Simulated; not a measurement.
# CsLuS2: elastic constants, part 2 of 4

Aim: the elastic tensor from the stress of slightly strained cells, and the moduli that follow. Runs: cell and atoms relaxed (PAW); reference run (PAW, LAPW and crystal datasets).

DFT PBEsol. Earlier steps stand in the parts before.

**4. Reference run, PAW**

Contents of input.yaml:

```yaml
crystal:
  lattice:
    - [1.9756137027, 1.14062110307, 7.90730269405]
    - [-1.9756137027, 1.14062110307, 7.90730269405]
    - [0.0, -2.28124220614, 7.90730269405]
  atoms:
    - { symbol: Cs, position: [0.0, 0.0, 0.0] }
    - { symbol: Lu, position: [0.5, 0.5, 0.5] }
    - { symbol: S, position: [0.773007036426, 0.773007036426, 0.773007036426] }
    - { symbol: S, position: [0.226992963574, 0.226992963574, 0.226992963574] }
kpoints:
  mp_grid: { grid: [6, 6, 6] }
scf:
  occupations: { method: fixed }
hamiltonian:
  xc: pbesol
  pseudopotentials: { kind: paw }
elastic:
  mode: relaxed_ion
  stencil: two_point
  amplitude: 0.008
```

On the command line:

```
$ dft run input.yaml --threads 2 --pin off --max-ram 5120MiB --backend cpu --events-out ev --progress --plain --runs-dir out
```

The program printed:

```text
Engine: dft
Pseudopotentials: kind: paw
Pseudopotential: Cs, paw, valence charge 9, recommended cutoff 420 eV (normal), Cs.paw
Pseudopotential: Lu, paw, valence charge 25, recommended cutoff 420 eV (normal), Lu.paw
Pseudopotential: S, paw, valence charge 6, recommended cutoff 420 eV (normal), S.paw
Functional definition: PBEsol
  exchange = pbesol_x
  correlation = pbesol_c
Crystal: 4 atoms, lattice volume = 106.911 Å³
Basis set: ecut = 420 eV, 2109 PW (Γ), exchange–correlation on 120×120×120 points (8 copies of the dense FFT grid, shifted against one another)
Bands: 28, of which v1, the nominal top of the filled ones, is band 23 counted from 1 (22 counted from 0)
Symmetry: 12 space group operations
Space group: R-3m (ITA 166), of the structure as read, at distance tolerance 4.7e-5 Å
k-points: 32 of 216
Non-local potential: Cs, projectors of the file, l = 0: 3, l = 1: 2, l = 2: 2, l = 3: 2
Non-local potential: Lu, projectors of the file, l = 0: 3, l = 1: 2, l = 2: 2, l = 3: 3
Non-local potential: S, projectors of the file, l = 0: 2, l = 1: 2, l = 2: 2
PAW form: soft (Blöchl's): semilocal exchange-correlation on the pseudo side does not see the compensation charge
PAW frozen core: Cs, regenerated for the run's functional, and the local potential with it (the file was generated under x = pbe(κ = 0.804, μ = 0.2195149727645171), c = pbe(β = 0.06672455060314922))
PAW frozen core: Lu, regenerated for the run's functional, and the local potential with it (the file was generated under x = pbe(κ = 0.804, μ = 0.2195149727645171), c = pbe(β = 0.06672455060314922))
PAW frozen core: S, regenerated for the run's functional, and the local potential with it (the file was generated under x = pbe(κ = 0.804, μ = 0.2195149727645171), c = pbe(β = 0.06672455060314922))
PAW one-centre angular grid: Cs, 194 points (default); XC on 64 Gauss nodes
PAW one-centre angular grid: Lu, 590 points (default); XC on 64 Gauss nodes
PAW one-centre angular grid: S, 110 points (default); XC on 64 Gauss nodes
Initial density: superposition of atomic densities (neutral atoms: chi_scale 0, normalization atom), corrected by the library's trained network
Initial wavefunctions: pseudopotential atomic-orbital guess
Functional: x = pbesol(κ = 0.804, μ = 0.12345679012345678), c = pbesol(β = 0.046)
SCF iter   1: F=—  HF=-21974.458211 eV  |F-HF|=—  |Δ(HF+E_count)|=         —  Δρ=4.34e-3  dr2=3.58e-2  ethr=1.77e-3  ⟨swp⟩=5.7  Hψ=3807  notcnv=0  defer=66
preconditioner: auto → Resta (q_TF=auto, 2.371 Å⁻¹)  ε∞=6.1  [insulator: Δε(μ)=1.743 eV  Ē_g=9.807 eV  n_scr=28 (ndim 8)  ℏωp=22.1 eV  f_vac=0.021  ε∞_Penn≈6.1]
SCF iter   2: F=—  HF=-21974.447841 eV  |F-HF|=—  |Δ(HF+E_count)|=   1.04e-2  Δρ=1.80e-3  dr2=5.83e-3  ethr=7.79e-5  ⟨swp⟩=3.0  Hψ=2002  notcnv=0  defer=94
SCF iter   3: F=—  HF=-21974.446971 eV  |F-HF|=—  |Δ(HF+E_count)|=   8.69e-4  Δρ=5.91e-4  dr2=3.52e-4  ethr=1.27e-5  ⟨swp⟩=3.6  Hψ=1595  notcnv=0  defer=94
SCF iter   4: F=—  HF=-21974.446988 eV  |F-HF|=—  |Δ(HF+E_count)|=   1.66e-5  Δρ=3.54e-4  dr2=1.20e-4  ethr=7.65e-7  ⟨swp⟩=3.0  Hψ=2010  notcnv=0  defer=94
SCF iter   5: F=—  HF=-21974.446944 eV  |F-HF|=—  |Δ(HF+E_count)|=   4.41e-5  Δρ=9.65e-5  dr2=1.56e-5  ethr=2.62e-7  ⟨swp⟩=3.0  Hψ=1955  notcnv=0  defer=86
SCF iter   6: F=—  HF=-21974.446957 eV  |F-HF|=—  |Δ(HF+E_count)|=   1.29e-5  Δρ=4.52e-5  dr2=2.23e-6  ethr=3.40e-8  ⟨swp⟩=2.3  Hψ=1611  notcnv=0  defer=57
SCF iter   7: F=—  HF=-21974.447039 eV  |F-HF|=—  |Δ(HF+E_count)|=   8.28e-5  Δρ=9.15e-6  dr2=1.07e-7  ethr=4.84e-9  ⟨swp⟩=2.0  Hψ=1455  notcnv=0  defer=39
SCF iter   8: F=—  HF=-21974.447040 eV  |F-HF|=—  |Δ(HF+E_count)|=   1.02e-7  Δρ=2.47e-6  dr2=1.00e-8  ethr=2.33e-10  ⟨swp⟩=2.0  Hψ=1600  notcnv=0  defer=39
SCF iter   9: F=—  HF=-21974.447040 eV  |F-HF|=—  |Δ(HF+E_count)|=   1.05e-8  Δρ=1.46e-6  dr2=1.72e-9  ethr=2.17e-11  ⟨swp⟩=3.1  Hψ=2012  notcnv=0  defer=39
SCF iter  10: F=—  HF=-21974.447040 eV  |F-HF|=—  |Δ(HF+E_count)|=  3.27e-11  Δρ=2.49e-7  dr2=1.07e-10  ethr=3.75e-12  ⟨swp⟩=2.1  Hψ=1602  notcnv=0  defer=39
SCF iter  11: F=—  HF=-21974.447040 eV  |F-HF|=—  |Δ(HF+E_count)|=  1.09e-11  Δρ=6.39e-8  dr2=7.62e-12  ethr=2.32e-13 (applied; sched 1.00e-12)  ⟨swp⟩=2.1  Hψ=1603  notcnv=0  defer=39
SCF iter  12: F=—  HF=-21974.447040 eV  |F-HF|=—  |Δ(HF+E_count)|=  3.64e-12  Δρ=2.24e-8  dr2=9.79e-13  ethr=1.66e-14 (applied; sched 1.00e-12)  ⟨swp⟩=2.2  Hψ=1599  notcnv=0  defer=39
SCF iter  13: F=—  HF=-21974.447040 eV  |F-HF|=—  |Δ(HF+E_count)|=  3.64e-12  Δρ=7.37e-9  dr2=5.36e-14  ethr=1.00e-12  ⟨swp⟩=13.6  Hψ=7797  notcnv=0
SCF iter  14: F=-21974.447040 eV  HF=-21974.447040 eV  |F-HF|=0.00e0  |Δ(HF+E_count)|=    0.00e0  Δρ=1.91e-9  dr2=6.52e-15  ethr=1.00e-12  ⟨swp⟩=5.8  Hψ=4102  notcnv=0
SCF 1 converged in 14 iterations: F = -21974.447040 eV  dr2 = 6.52e-15
relax step   1: F+E_penalty+E_count = -21974.44703961 eV  Δ(F+E_penalty+E_count) = +0.000e0 eV  max|allowed force component| = 5.821e-4 eV/Å  Δτ_max = 0.0000 Å  (14 SCF iters, accepted)
Initial density: handed on by an earlier stage of this run
Initial wavefunctions: pseudopotential atomic-orbital guess (no wavefunctions were taken with the density)
iter 1 solved again at ethr=1.99e-7 eV; its pass at ethr=3.10e-3 eV (dr2=9.14e-5 eV) is discarded
SCF iter   1: F=—  HF=-21974.446973 eV  |F-HF|=—  |Δ(HF+E_count)|=         —  Δρ=1.20e-4  dr2=7.95e-5  ethr=1.99e-7  ⟨swp⟩=4.0  Hψ=7268  notcnv=0  defer=95
preconditioner: auto → Resta (q_TF=auto, 2.371 Å⁻¹)  ε∞=6.1  [insulator: Δε(μ)=1.844 eV  Ē_g=9.834 eV  n_scr=28 (ndim 8)  ℏωp=22.1 eV  f_vac=0.018  ε∞_Penn≈6.1]
SCF iter   2: F=—  HF=-21974.446962 eV  |F-HF|=—  |Δ(HF+E_count)|=   1.10e-5  Δρ=4.64e-5  dr2=1.48e-5  ethr=1.73e-7  ⟨swp⟩=2.0  Hψ=1051  notcnv=0  defer=78
SCF iter   3: F=—  HF=-21974.446957 eV  |F-HF|=—  |Δ(HF+E_count)|=   5.33e-6  Δρ=1.31e-5  dr2=3.16e-7  ethr=3.22e-8  ⟨swp⟩=2.0  Hψ=1280  notcnv=0  defer=45
SCF iter   4: F=—  HF=-21974.447040 eV  |F-HF|=—  |Δ(HF+E_count)|=   8.25e-5  Δρ=1.05e-5  dr2=1.88e-7  ethr=6.86e-10  ⟨swp⟩=3.0  Hψ=1824  notcnv=0  defer=35
SCF iter   5: F=—  HF=-21974.447040 eV  |F-HF|=—  |Δ(HF+E_count)|=   6.62e-8  Δρ=2.21e-6  dr2=3.04e-8  ethr=4.08e-10  ⟨swp⟩=2.0  Hψ=1518  notcnv=0  defer=35
SCF iter   6: F=—  HF=-21974.447040 eV  |F-HF|=—  |Δ(HF+E_count)|=   5.97e-9  Δρ=1.21e-6  dr2=3.38e-9  ethr=6.61e-11  ⟨swp⟩=2.0  Hψ=1451  notcnv=0  defer=35
SCF iter   7: F=—  HF=-21974.447040 eV  |F-HF|=—  |Δ(HF+E_count)|=  5.09e-11  Δρ=2.35e-7  dr2=6.95e-11  ethr=7.35e-12  ⟨swp⟩=2.0  Hψ=1600  notcnv=0  defer=35
SCF iter   8: F=—  HF=-21974.447040 eV  |F-HF|=—  |Δ(HF+E_count)|=  7.28e-11  Δρ=1.03e-7  dr2=1.15e-11  ethr=1.51e-13 (applied; sched 1.00e-12)  ⟨swp⟩=3.0  Hψ=1731  notcnv=0  defer=35
SCF iter   9: F=—  HF=-21974.447040 eV  |F-HF|=—  |Δ(HF+E_count)|=  7.28e-12  Δρ=2.80e-8  dr2=2.16e-12  ethr=2.50e-14 (applied; sched 1.00e-12)  ⟨swp⟩=2.1  Hψ=1595  notcnv=0  defer=35
SCF iter  10: F=—  HF=-21974.447040 eV  |F-HF|=—  |Δ(HF+E_count)|=  3.64e-12  Δρ=7.05e-9  dr2=7.67e-14  ethr=1.00e-12  ⟨swp⟩=5.1  Hψ=5416  notcnv=0
SCF iter  11: F=-21974.447040 eV  HF=-21974.447040 eV  |F-HF|=7.28e-12  |Δ(HF+E_count)|=  1.09e-11  Δρ=2.30e-9  dr2=6.24e-15  ethr=1.00e-12  ⟨swp⟩=5.9  Hψ=4121  notcnv=0
SCF 2 converged in 11 iterations: F = -21974.447040 eV  dr2 = 6.24e-15
relax step   2: F+E_penalty+E_count = -21974.44703959 eV  Δ(F+E_penalty+E_count) = +1.733e-8 eV  max|allowed force component| = 7.058e-4 eV/Å  Δτ_max = 0.0001 Å  (11 SCF iters, rejected (line search))
Initial wavefunctions: those handed on with the density
iter 1 solved again at ethr=1.12e-11 eV; its pass at ethr=3.10e-3 eV (dr2=5.17e-9 eV) is discarded
SCF iter   1: F=—  HF=-21974.447035 eV  |F-HF|=—  |Δ(HF+E_count)|=         —  Δρ=1.94e-6  dr2=5.35e-9  ethr=1.12e-11  ⟨swp⟩=3.1  Hψ=4037  notcnv=0  defer=35
preconditioner: auto → Resta (q_TF=auto, 2.371 Å⁻¹)  ε∞=6.1  [insulator: Δε(μ)=1.846 eV  Ē_g=9.833 eV  n_scr=28 (ndim 8)  ℏωp=22.1 eV  f_vac=0.018  ε∞_Penn≈6.1]
SCF iter   2: F=—  HF=-21974.447040 eV  |F-HF|=—  |Δ(HF+E_count)|=   5.01e-6  Δρ=1.02e-6  dr2=1.90e-9  ethr=1.12e-11  ⟨swp⟩=2.0  Hψ=1426  notcnv=0  defer=35
SCF iter   3: F=—  HF=-21974.447040 eV  |F-HF|=—  |Δ(HF+E_count)|=  3.38e-10  Δρ=4.04e-7  dr2=1.44e-10  ethr=4.14e-12  ⟨swp⟩=2.0  Hψ=1368  notcnv=0  defer=35
SCF iter   4: F=—  HF=-21974.447040 eV  |F-HF|=—  |Δ(HF+E_count)|=  8.73e-11  Δρ=1.33e-7  dr2=1.94e-11  ethr=3.13e-13 (applied; sched 1.00e-12)  ⟨swp⟩=3.0  Hψ=1892  notcnv=0  defer=35
SCF iter   5: F=—  HF=-21974.447040 eV  |F-HF|=—  |Δ(HF+E_count)|=  7.28e-12  Δρ=7.37e-8  dr2=5.52e-12  ethr=4.22e-14 (applied; sched 1.00e-12)  ⟨swp⟩=2.8  Hψ=1797  notcnv=0  defer=35
SCF iter   6: F=—  HF=-21974.447040 eV  |F-HF|=—  |Δ(HF+E_count)|=    0.00e0  Δρ=1.87e-8  dr2=4.26e-13  ethr=1.20e-14 (applied; sched 1.00e-12)  ⟨swp⟩=2.5  Hψ=1529  notcnv=0  defer=35
SCF iter   7: F=-21974.447040 eV  HF=-21974.447040 eV  |F-HF|=3.64e-12  |Δ(HF+E_count)|=    0.00e0  Δρ=7.99e-9  dr2=6.81e-14  ethr=1.00e-12  ⟨swp⟩=5.9  Hψ=4615  notcnv=0
SCF 3 converged in 7 iterations: F = -21974.447040 eV  dr2 = 6.81e-14
relax step   3: F+E_penalty+E_count = -21974.44703965 eV  Δ(F+E_penalty+E_count) = -3.688e-8 eV  max|allowed force component| = 4.955e-8 eV/Å  Δτ_max = 0.0001 Å  (7 SCF iters, accepted)
[... 48 lines left out ...]
relax step   1: F+E_penalty+E_count = -21974.44607477 eV  Δ(F+E_penalty+E_count) = +0.000e0 eV  max|allowed force component| = 4.311e-2 eV/Å  Δτ_max = 0.0000 Å  (13 SCF iters, accepted)
[... 14 lines left out ...]
relax step   2: F+E_penalty+E_count = -21974.44640871 eV  Δ(F+E_penalty+E_count) = -3.339e-4 eV  max|allowed force component| = 2.159e-3 eV/Å  Δτ_max = 0.0080 Å  (11 SCF iters, accepted)
SCF iter   1: F=—  HF=-21974.446404 eV  |F-HF|=—  |Δ(HF+E_count)|=         —  Δρ=9.02e-6  dr2=1.13e-7  ethr=3.38e-9  ⟨swp⟩=4.7  Hψ=5661  notcnv=0  defer=130
SCF iter   2: F=—  HF=-21974.446409 eV  |F-HF|=—  |Δ(HF+E_count)|=   4.97e-6  Δρ=5.26e-6  dr2=4.24e-8  ethr=2.46e-10  ⟨swp⟩=1.9  Hψ=3429  notcnv=0  defer=132
SCF iter   3: F=—  HF=-21974.446409 eV  |F-HF|=—  |Δ(HF+E_count)|=   8.57e-9  Δρ=1.01e-6  dr2=1.07e-9  ethr=9.22e-11  ⟨swp⟩=2.0  Hψ=3156  notcnv=0  defer=132
SCF iter   4: F=—  HF=-21974.446409 eV  |F-HF|=—  |Δ(HF+E_count)|=  3.67e-10  Δρ=5.34e-7  dr2=2.07e-10  ethr=2.33e-12  ⟨swp⟩=3.0  Hψ=4347  notcnv=0  defer=132
SCF iter   5: F=—  HF=-21974.446409 eV  |F-HF|=—  |Δ(HF+E_count)|=  1.86e-10  Δρ=2.25e-7  dr2=4.98e-11  ethr=4.49e-13 (applied; sched 1.00e-12)  ⟨swp⟩=3.0  Hψ=4381  notcnv=0  defer=132
SCF iter   6: F=—  HF=-21974.446409 eV  |F-HF|=—  |Δ(HF+E_count)|=  7.28e-12  Δρ=7.88e-8  dr2=7.47e-12  ethr=1.08e-13 (applied; sched 1.00e-12)  ⟨swp⟩=2.5  Hψ=3348  notcnv=0  defer=132
SCF iter   7: F=—  HF=-21974.446409 eV  |F-HF|=—  |Δ(HF+E_count)|=  7.28e-12  Δρ=2.12e-8  dr2=6.27e-13  ethr=1.62e-14 (applied; sched 1.00e-12)  ⟨swp⟩=2.7  Hψ=3535  notcnv=0  defer=132
SCF iter   8: F=-21974.446409 eV  HF=-21974.446409 eV  |F-HF|=3.64e-12  |Δ(HF+E_count)|=  7.28e-12  Δρ=5.44e-9  dr2=4.91e-14  ethr=1.00e-12  ⟨swp⟩=6.1  Hψ=9926  notcnv=0
SCF 30 converged in 8 iterations: F = -21974.446409 eV  dr2 = 4.91e-14
relax step   3: F+E_penalty+E_count = -21974.44640944 eV  Δ(F+E_penalty+E_count) = -7.320e-7 eV  max|allowed force component| = 1.682e-5 eV/Å  Δτ_max = 0.0003 Å  (8 SCF iters, accepted)
iter 1 solved again at ethr=1.00e-12 eV; its pass at ethr=3.10e-3 eV (dr2=2.76e-11 eV) is discarded
SCF iter   1: F=—  HF=-21974.446404 eV  |F-HF|=—  |Δ(HF+E_count)|=         —  Δρ=2.52e-7  dr2=3.43e-11  ethr=1.00e-12  ⟨swp⟩=2.3  Hψ=7946  notcnv=0  defer=121
SCF iter   2: F=—  HF=-21974.446409 eV  |F-HF|=—  |Δ(HF+E_count)|=   4.99e-6  Δρ=1.25e-7  dr2=1.17e-11  ethr=7.46e-14 (applied; sched 1.00e-12)  ⟨swp⟩=3.0  Hψ=4930  notcnv=0  defer=121
SCF iter   3: F=—  HF=-21974.446409 eV  |F-HF|=—  |Δ(HF+E_count)|=  3.64e-12  Δρ=8.56e-8  dr2=5.11e-12  ethr=2.55e-14 (applied; sched 1.00e-12)  ⟨swp⟩=1.1  Hψ=1846  notcnv=0  defer=121
SCF iter   4: F=—  HF=-21974.446409 eV  |F-HF|=—  |Δ(HF+E_count)|=    0.00e0  Δρ=3.62e-8  dr2=5.16e-13  ethr=1.11e-14 (applied; sched 1.00e-12)  ⟨swp⟩=2.0  Hψ=2587  notcnv=0  defer=121
SCF iter   5: F=—  HF=-21974.446409 eV  |F-HF|=—  |Δ(HF+E_count)|=    0.00e0  Δρ=4.01e-8  dr2=8.23e-13  ethr=1.12e-15 (applied; sched 1.00e-12)  ⟨swp⟩=2.0  Hψ=2480  notcnv=0  defer=121
SCF iter   6: F=—  HF=-21974.446409 eV  |F-HF|=—  |Δ(HF+E_count)|=    0.00e0  Δρ=2.54e-8  dr2=4.02e-13  ethr=1.79e-15 (applied; sched 1.00e-12)  ⟨swp⟩=1.1  Hψ=1843  notcnv=0  defer=121
SCF iter   7: F=—  HF=-21974.446409 eV  |F-HF|=—  |Δ(HF+E_count)|=    0.00e0  Δρ=1.77e-8  dr2=1.86e-13  ethr=8.75e-16 (applied; sched 1.00e-12)  ⟨swp⟩=1.5  Hψ=2073  notcnv=0  defer=121
SCF iter   8: F=-21974.446409 eV  HF=-21974.446409 eV  |F-HF|=0.00e0  |Δ(HF+E_count)|=    0.00e0  Δρ=1.36e-8  dr2=9.58e-14  ethr=1.00e-12  ⟨swp⟩=5.0  Hψ=7724  notcnv=0
SCF 31 converged in 8 iterations: F = -21974.446409 eV  dr2 = 9.58e-14
SCF converged after 10 iterations
Free energy (F): -21974.447040 eV
Harris-Foulkes:  -21974.447040 eV  (|F-HF|=3.64e-12)
Internal energy: -21974.447040 eV  (E = F + TS)
E sigma→0 (E₀):  -21974.447040 eV
Fermi energy:    7.901849 eV
--- Per-component energies (eV) ---
  E_band       = -105.334750
  E_kinetic    = 777.976170
  E_local      = -9801.121701  (includes V_loc(G=0)·N_el)
  E_nonlocal   = 669.792289
  E_hartree    = 4245.894249
  E_xc         = -584.608021
  E_vxc        = -562.621899  (∫ρ·V_xc dr)
  E_paw        = -13406.813096  (= ΣΔE_a)
  E_vpaw       = 318.851869  (= ΣTr[D̂ρ^β])
  E_aug_tail   = 0.000032  (compensation charges beyond the density's cutoff)
  E_ewald      = -3877.027188
  E_core_change = 1.460226  (= ΣΔE_core)
  E_smearing   = -0.000000  (= −TS)
  E_closure    = -0.000000  (closes the sum)
  Σ components = -21974.447040   (vs F -21974.447040, Δ=0.00e0)
--- Forces (eV/Å), atoms counted from 1 ---
  atom   1  Cs     0.00000000     0.00000000     0.00000000
  atom   2  Lu     0.00000000     0.00000000     0.00000000
  atom   3  S      0.00000000     0.00000000     0.00000000
  atom   4  S      0.00000000    -0.00000000    -0.00000000
  max |Σ_I F_I| component: 3.29e-31 eV/Å
--- Stress (GPa, compression-positive) ---
        0.009293       0.000000       0.000000
        0.000000       0.009293       0.000000
        0.000000       0.000000      -0.016995
  P = ⅓ Tr σ = 0.0005 GPa (0.005 kbar)
--- Band table (eV; the first three rows and the last of 32) ---
  k-point 0: bands = ["-46.9761", "-17.7334", "-17.6184", "-17.6184", "-13.3317", "-3.8818", "-3.2073", "0.2655", "0.6071", "0.6071", "4.2256", "4.2256", "4.2581", "4.2707", "4.2891", "4.2891", "4.3224", "4.6531", "6.1068", "6.1068", "7.7965", "7.9018", "7.9018", "10.6599", "11.5191", "11.5353", "11.5353", "13.1664"]
  k-point 1: bands = ["-46.9753", "-17.7264", "-17.6528", "-17.6258", "-13.2746", "-3.7000", "-3.1617", "0.1242", "0.2299", "0.5013", "4.2174", "4.2346", "4.2593", "4.2698", "4.2730", "4.2881", "4.3075", "4.9973", "5.9080", "6.2122", "6.8073", "7.5598", "7.6415", "11.0469", "11.4965", "12.1235", "12.3812", "12.7219"]
  k-point 2: bands = ["-46.9737", "-17.7224", "-17.7101", "-17.6406", "-13.1564", "-3.3373", "-3.0695", "-0.6106", "0.1582", "0.3020", "4.2207", "4.2401", "4.2477", "4.2742", "4.2845", "4.2885", "4.2921", "4.9423", "5.4959", "6.2056", "6.3751", "7.0804", "7.1946", "10.5864", "11.3595", "12.5450", "13.0364", "13.7178"]
  k-point 31: bands = ["-46.9761", "-17.7335", "-17.6184", "-17.6184", "-13.3310", "-4.0580", "-2.9155", "0.0281", "0.6066", "0.6066", "4.2232", "4.2246", "4.2246", "4.2698", "4.2890", "4.2890", "4.3224", "5.2642", "6.1463", "6.1463", "6.9601", "7.8070", "7.8070", "11.0587", "11.5775", "11.6207", "11.6207", "13.2104"]
--- Elastic constants: 3 strain directions × 2 members + reference (group order 12) ---
  dense FFT box of the reference and of every strained cell: 60×60×60
  strains applied: 11, 33, 23; error gains: componentwise 1.00 (the most a stress slope's error grows in a printed constant), spectral 1.41 (1 for all six strains in a standard setting)
  reference relaxed by the batch: 3 steps; max|allowed force component| 5.82e-4 eV/Å at the deck's positions, 4.95e-8 at the last accepted step, 3.61e-9 by the solve of record
  largest displacement 6.3e-5 Å; the constants are those of the deck's cell at these positions:
  atoms:
    - { symbol: Cs, position: [-1.9233819136062444e-37, 1.8846316848903906e-37, 3.875022517153867e-39] }
    - { symbol: Lu, position: [0.5, 0.5, 0.5] }
    - { symbol: S, position: [0.7730043656692678, 0.7730043656692678, 0.7730043656692678] }
    - { symbol: S, position: [0.22699563433073225, 0.22699563433073225, 0.22699563433073225] }
  C = ∂σ_k/∂η_j (tension-positive GPa; Voigt order 11 22 33 23 13 12):
        88.062     23.040     26.544     10.522      0.000      0.000
        23.040     88.062     26.544    -10.522      0.000      0.000
        26.499     26.499    100.696      0.000      0.000      0.000
        10.525    -10.525     -0.000     28.921      0.000      0.000
         0.000     -0.000      0.000      0.000     28.921     10.525
         0.000     -0.000      0.000     -0.000     10.522     32.511
  reference stress σ⁰ (GPa):     -0.009     -0.009      0.017     -0.000     -0.000     -0.000
  C* (energy form; C + prestress term) asymmetry max|C*_kj − C*_jk| = 1.878e-2 GPa — a small one proves nothing (zero by symmetry where the batch's group is 432, −43m or m−3m); a large one is finite-difference/SCF noise where every solve meets its electron count
  moduli (Voigt/Reuss/Hill, GPa): K = 47.67/47.39/47.53   G = 31.45/28.19/29.82   E = 73.99   ν = 0.241
  mechanically stable: yes (min eigenvalue of sym C = 20.04 GPa)
  strain η (Voigt 11):  stress-route row diagonal C_11 = 88.06 GPa, energy-path curvature d²(F+E_count+ΔE)/dδ²/Ω₀ = 88.07 GPa
         δ    σ_11 (GPa)             F (eV)   n_scf  n_hpsi   n_pw
    -8.000e-3      -0.7295      -21974.4450783       8   32904   2104   relax 5 steps, max|allowed force component| 2.13e-7 eV/Å
     8.000e-3       0.6795      -21974.4452285       8   32911   2144   relax 3 steps, max|allowed force component| 6.62e-6 eV/Å
  strain η (Voigt 33):  stress-route row diagonal C_33 = 100.70 GPa, energy-path curvature d²(F+E_count+ΔE)/dδ²/Ω₀ = 100.69 GPa
         δ    σ_33 (GPa)             F (eV)   n_scf  n_hpsi   n_pw
    -8.000e-3      -0.8047      -21974.4449448       7   15971   2099   relax 3 steps, max|allowed force component| 2.98e-7 eV/Å
     8.000e-3       0.8064      -21974.4448228       8   15344   2147   relax 3 steps, max|allowed force component| 5.91e-7 eV/Å
  strain η (Voigt 23):  stress-route row diagonal C_44 = 28.92 GPa, energy-path curvature d²(F+E_count+ΔE)/dδ²/Ω₀ = 28.92 GPa
         δ    σ_23 (GPa)             F (eV)   n_scf  n_hpsi   n_pw
    -8.000e-3      -0.2268      -21974.4464267       8   32837   2124   relax 4 steps, max|allowed force component| 5.41e-7 eV/Å
     8.000e-3       0.2360      -21974.4464094       8   33281   2124   relax 3 steps, max|allowed force component| 1.68e-5 eV/Å
```

It took 93 s on 2 threads of Intel Xeon 6975P-C (Granite Rapids), shared host; peak memory 0.73 GiB.

C in GPa (Voigt order xx, yy, zz, yz, xz, xy):

```
 88.1  23.0  26.5  10.5   0.0   0.0
 23.0  88.1  26.5 -10.5   0.0   0.0
 26.5  26.5 100.7   0.0   0.0   0.0
 10.5 -10.5   0.0  28.9   0.0   0.0
  0.0   0.0   0.0   0.0  28.9  10.5
  0.0   0.0   0.0   0.0  10.5  32.5
```

(Part 2 of 4 ends here.)
